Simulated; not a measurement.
**SeO (quintet): one geometry, many settings**

Aim: run SeO (quintet) at one geometry under a spread of methods and options, and see what each costs and gives.

The runs use an electronic-structure code, Gaussian basis; the settings change from run to run.

19 further runs of the same task are left out: 7 that didn't finish, 12 set aside as unsound or not needed.

### Step 1. What is computed

The geometry is a PBE0/def2-TZVP stationary point (not a proven minimum) of the parent state, kept for this charge and spin. No spin-orbit coupling is included. The filled d shell of Se may be among the frozen orbitals whatever the setting's name suggests; the logs give the count.

2 atoms, charge 0, spin multiplicity 5.

Atoms are counted from 1 here; the program's logs count them from 0.

Bond lengths: O1–Se2 1.633 Å.

Coordinates:

| atom | x (Å) | y (Å) | z (Å) |
| --- | --- | --- | --- |
| O1 | 0.0000 | 0.0000 | 0.0000 |
| Se2 | 0.0000 | 0.0000 | 1.6328 |

### Step 2. CCSD(T) on ROHF/6-31G

File in.yaml:

```yaml
crystal:
  periodic: [false, false, false]
  atoms:
    - {symbol: O, position_ang: [0.000000, 0.000000, 0.000000]}
    - {symbol: Se, position_ang: [0.000000, 0.000000, 1.632800]}
basis:
  gaussian: {orbitals: 6-31G}
magnetization: {spin_polarized: false, initial_magnetization: 4}
correlation: {method: ccsd_t, electrons: outside_noble_gas}
scf: {lower_state_search: full}
```

On the command line:

```bash
> dft run in.yaml --threads 1 --pin off --events-out ev --progress --plain --max-ram 2393MiB
```

Standard output, shortened:

```text
Functional definition: HF
  name "HF"
  cite "Fock, Z. Phys. 61, 126 (1930) doi:10.1007/BF01340294"
  parent pbe
[...]
332 factors; integrals over basis functions are off by at most 7.3e-4 eV
[...]
mean field -67322.37035081 eV, -2474.0514776509 hartree, gradient 1.9e-6 eV, S^2 6.000000; 14 other end points of the search recorded, 0 dependent functions left out
[...]
determinant -67322.37035081 eV, -2474.0514776509 hartree, with singles and doubles -67325.86933550 eV, -2474.1800629663 hartree
determinant -67320.84112669 eV, -2473.9952797008 hartree, with singles and doubles -67324.99948420 eV, -2474.1480965208 hartree
15 core orbitals not correlated: weight in the atoms' cores, before any rotation towards them, 0.998 or more for the frozen orbitals, at most 0.001 for the correlated occupied ones
reference -67322.37035081 eV, -2474.0514776509 hartree; 8, 4 occupied and 15, 19 virtual orbitals, 332 factors
second order -3.14307193 eV of doubles, -0.10465909 eV of singles
cycle   1  -3.51096530 eV  change   -1.5e-1 eV  update   9.0e-3
[...]
cycle   8  -3.51873108 eV  change   -2.2e-6 eV  update   5.4e-6
perturbative correction -0.04768659 eV, -0.0017524500 hartree
Total energy: -67325.93676849 eV, -2474.1825410829 hartree
```

Wall time 8.5 s (1 thread of AMD EPYC, shared host).

From the report: correlation -3.5664 eV; T1 0.025; largest double amplitude 0.06.

### Step 3. NEVPT2(12,9)/cc-pVDZ

File in.yaml:

```yaml
crystal:
  periodic: [false, false, false]
  atoms:
    - {symbol: O, position_ang: [0.000000, 0.000000, 0.000000]}
    - {symbol: Se, position_ang: [0.000000, 0.000000, 1.632800]}
basis:
  gaussian: {orbitals: cc-pVDZ}
magnetization: {spin_polarized: false, initial_magnetization: 4}
correlation: {method: sc_nevpt2, electrons: outside_noble_gas, active_space: {window: {electrons: 12, orbitals: 9}}}
scf: {lower_state_search: off}
output: {forces: true}
```

The command is unchanged.

Standard output, shortened:

```text
Functional definition: HF
  name "HF"
  cite "Fock, Z. Phys. 61, 126 (1930) doi:10.1007/BF01340294"
  parent pbe
[...]
457 factors; integrals over basis functions are off by at most 6.8e-4 eV
[...]
mean field -67332.24054811 eV, -2474.4142007111 hartree, gradient 5.5e-7 eV, S^2 6.000000; 0 other end points of the search recorded, 0 dependent functions left out
reference -67332.24054811 eV, -2474.4142007111 hartree; 23, 19 occupied and 18, 22 virtual orbitals, 457 factors
state -67333.03646656 eV, -2474.4434501746 hartree
state -67333.03646656 eV, -2474.4434501746 hartree; corrected -67338.04213638 eV, -2474.6274051475 hartree
[...]
Total energy: -67338.04213638 eV, -2474.6274051475 hartree
Atom 0 at     0.000000     0.000000     0.000000 Å, force     0.000000     0.000000   -15.297601 eV/Å
Atom 1 at     0.000000     0.000000     1.632800 Å, force    -0.000000    -0.000000    15.297601 eV/Å
Dipole moment:    -0.000000    -0.000000     0.068233 e Å
Checks for a lower state left out: stability, starts, cluster_reference, orbital_swaps, neighbouring_geometries, increment
```

Run time: 9 s. Hardware: 1 thread of AMD EPYC, shared host.

From the report: 564 determinants; active occupations 2.00, 2.00, 1.99, 1.98, 1.01, 1.01, 1.00, 1.00, 0.01.

### Step 4. CCSD(T) on ROHF/cc-pVDZ

File in.yaml:

```yaml
crystal:
  periodic: [false, false, false]
  atoms:
    - {symbol: O, position_ang: [0.000000, 0.000000, 0.000000]}
    - {symbol: Se, position_ang: [0.000000, 0.000000, 1.632800]}
basis:
  gaussian: {orbitals: cc-pVDZ}
magnetization: {spin_polarized: false, initial_magnetization: 4}
correlation: {method: ccsd_t, electrons: outside_noble_gas}
scf: {lower_state_search: off}
```

Same command.

Standard output, shortened:

```text
Functional definition: HF
  name "HF"
  cite "Fock, Z. Phys. 61, 126 (1930) doi:10.1007/BF01340294"
  parent pbe
[...]
457 factors; integrals over basis functions are off by at most 6.8e-4 eV
[...]
mean field -67332.24054811 eV, -2474.4142007111 hartree, gradient 5.5e-7 eV, S^2 6.000000; 0 other end points of the search recorded, 0 dependent functions left out
15 core orbitals not correlated: weight in the atoms' cores, before any rotation towards them, 0.999 or more for the frozen orbitals, at most 0.001 for the correlated occupied ones
reference -67332.24054811 eV, -2474.4142007111 hartree; 8, 4 occupied and 18, 22 virtual orbitals, 457 factors
second order -6.04107531 eV of doubles, -0.15161684 eV of singles
cycle   1  -6.55583814 eV  change   -3.6e-1 eV  update   6.7e-2
[...]
cycle  10  -6.77898325 eV  change    2.4e-6 eV  update   3.8e-6
perturbative correction -0.12707924 eV, -0.0046700761 hartree
Total energy: -67339.14661060 eV, -2474.6679938268 hartree
Checks for a lower state left out: stability, starts, cluster_reference, orbital_swaps, neighbouring_geometries, increment
```

It took 2.8 s on 1 thread of AMD EPYC, shared host.

From the report: correlation -6.9061 eV; T1 0.025; largest double amplitude 0.05.

### Step 5. MRCISD+Q(relaxed)(4,6)/cc-pVDZ

Changes to in.yaml since step 4:

```diff
@@ -8,3 +8,3 @@
 magnetization: {spin_polarized: false, initial_magnetization: 4}
-correlation: {method: ccsd_t, electrons: outside_noble_gas}
-scf: {lower_state_search: off}
+hamiltonian: {pseudopotentials: {relativity: none}}
+correlation: {method: fic_mrcisd_q_relaxed, electrons: outside_noble_gas, active_space: {window: {electrons: 4, orbitals: 6}}}
```

The command is unchanged.

Standard output, shortened:

```text
Functional definition: HF
  name "HF"
  cite "Fock, Z. Phys. 61, 126 (1930) doi:10.1007/BF01340294"
  parent pbe
[...]
457 factors; integrals over basis functions are off by at most 6.8e-4 eV
[...]
mean field -67332.24054811 eV, -2474.4142007111 hartree, gradient 5.4e-7 eV, S^2 6.000000; 8 other end points of the search recorded, 0 dependent functions left out
reference -67332.24054811 eV, -2474.4142007111 hartree; 23, 19 occupied and 18, 22 virtual orbitals, 457 factors
state -67332.34394128 eV, -2474.4180003403 hartree
contracted CI cycle   1: correlation 0.00000000 eV, 0.0000000000 hartree, residual 2.53e1 eV
contracted CI cycle   2: correlation -6.09853300 eV, -0.2241169538 hartree, residual 3.25e0 eV
contracted CI cycle   3: correlation -6.24999305 eV, -0.2296830082 hartree, residual 8.98e-1 eV
contracted CI cycle   4: correlation -6.26311609 eV, -0.2301652712 hartree, residual 2.82e-1 eV
[...]
contracted CI cycle   6: correlation -6.29715375 eV, -0.2314161319 hartree, residual 7.10e-2 eV
contracted CI cycle   7: correlation -6.29722902 eV, -0.2314188979 hartree, residual 2.39e-2 eV
contracted CI cycle   8: correlation -6.29723669 eV, -0.2314191801 hartree, residual 7.53e-3 eV
contracted CI cycle   9: correlation -6.29723753 eV, -0.2314192107 hartree, residual 2.38e-3 eV
contracted CI cycle  10: correlation -6.29723761 eV, -0.2314192139 hartree, residual 7.64e-4 eV
state -67332.31533312 eV, -2474.4169490097 hartree; corrected -67339.13657724 eV, -2474.6676251073 hartree
state -67332.31533312 eV, -2474.4169490097 hartree; corrected -67339.13657724 eV, -2474.6676251073 hartree
the orbitals are reached from a further start. From the first start the search ends at -67332.34394128 eV, -2474.4180003403 hartree
WARN: the results are in doubt because another end's mean lies 0.029 eV lower, and its corrected mean 0.006 eV higher
Total energy: -67339.13657724 eV, -2474.6676251073 hartree
In doubt: another end's mean lies 0.029 eV lower, and its corrected mean 0.006 eV higher
```

Wall time 32 s (1 thread of AMD EPYC, shared host).

From the report: 8 determinants; active occupations 1.00, 1.00, 1.00, 1.00, 0.00, 0.00. The program marks this result as in doubt; its last lines say why.

### Step 6. CCSDT(Q)/B on ROHF/6-31G

File in.yaml:

```yaml
crystal:
  periodic: [false, false, false]
  atoms:
    - {symbol: O, position_ang: [0.000000, 0.000000, 0.000000]}
    - {symbol: Se, position_ang: [0.000000, 0.000000, 1.632800]}
basis:
  gaussian: {orbitals: 6-31G}
magnetization: {spin_polarized: false, initial_magnetization: 4}
hamiltonian: {pseudopotentials: {relativity: scalar}}
correlation: {method: ccsdt_q_b, electrons: outside_noble_gas}
scf: {omitted_lower_state_checks: [cluster_reference]}
output: {forces: true}
```

The command is unchanged.

Standard output, shortened:

```text
Functional definition: HF
  name "HF"
  cite "Fock, Z. Phys. 61, 126 (1930) doi:10.1007/BF01340294"
  parent pbe
[...]
579 factors; integrals over basis functions are off by at most 5.9e-8 eV
[...]
mean field -67930.11270309 eV, -2496.3855971543 hartree, gradient 7.4e-6 eV, S^2 6.000000; 9 other end points of the search recorded, 0 dependent functions left out
15 core orbitals not correlated: weight in the atoms' cores, before any rotation towards them, 0.998 or more for the frozen orbitals, at most 0.001 for the correlated occupied ones
reference -67930.11270309 eV, -2496.3855971543 hartree; 8, 4 occupied and 15, 19 virtual orbitals, 579 factors
second order -3.15002960 eV of doubles, -0.10686101 eV of singles
cycle   1  -3.36749825 eV  change   -1.1e-1 eV  update   6.2e-2
[...]
cycle  14  -3.58258868 eV  change    3.3e-7 eV  update   6.6e-7
perturbative correction -0.00829691 eV, -0.0003049057 hartree
[...]
Total energy: -67933.70358868 eV, -2496.5175597658 hartree
Relativity: scalar
Atom 0 at     0.000000     0.000000     0.000000 Å, force    -0.000000    -0.000000   -17.813477 eV/Å
Atom 1 at     0.000000     0.000000     1.632800 Å, force    -0.000000    -0.000000    17.813477 eV/Å
Dipole moment:    -0.000000     0.000000     0.181563 e Å
Checks for a lower state left out: cluster_reference
```

Run time: 2 min. Hardware: 1 thread of AMD EPYC, shared host; peak memory 0.53 GiB.

From the report: correlation -3.5909 eV; T1 0.024; largest double amplitude 0.06.

### Step 7. All runs side by side

Where basis and cores are those of an earlier UCCSDT(Q)/cc-pVDZ run (-67339.1813 eV), and the state is the same kind, the miss against it is given. † marks a result that the program doubts.

| level | correlated | functions | energy (eV) | from UCCSDT(Q) (meV) | time |
| --- | --- | --- | --- | --- | --- |
| CCSD(T) on ROHF/6-31G | outside noble gas | 38 | -67325.9368 |  | 8.5 s |
| NEVPT2(12,9)/cc-pVDZ | outside noble gas | 41 | -67338.0421 | 1139.1 | 9 s |
| CCSD(T) on ROHF/cc-pVDZ | outside noble gas | 41 | -67339.1466 | 34.7 | 2.8 s |
| MRCISD+Q(relaxed)(4,6)/cc-pVDZ † | outside noble gas | 41 | -67339.1366 |  | 32 s |
| CCSDT(Q)/B on ROHF/6-31G (relativity set) | outside noble gas | 38 | -67933.7036 |  | 2 min |

### Step 8. Results

| quantity | value |
| --- | --- |
| runs | 5 |
| quickest | CCSD(T) on ROHF/cc-pVDZ, 2.8 s |
| slowest | CCSDT(Q)/B on ROHF/6-31G (relativity set), 2 min |

In words: Total energies in different bases, with other cores or another treatment of relativity can't be set against each other. CCSDT(Q)/B on ROHF/6-31G (relativity set) took 43 times as long as CCSD(T) on ROHF/cc-pVDZ; the jobs differ in more than the method. Among the correlated runs with a miss given, it spans +35 to +1139 meV.
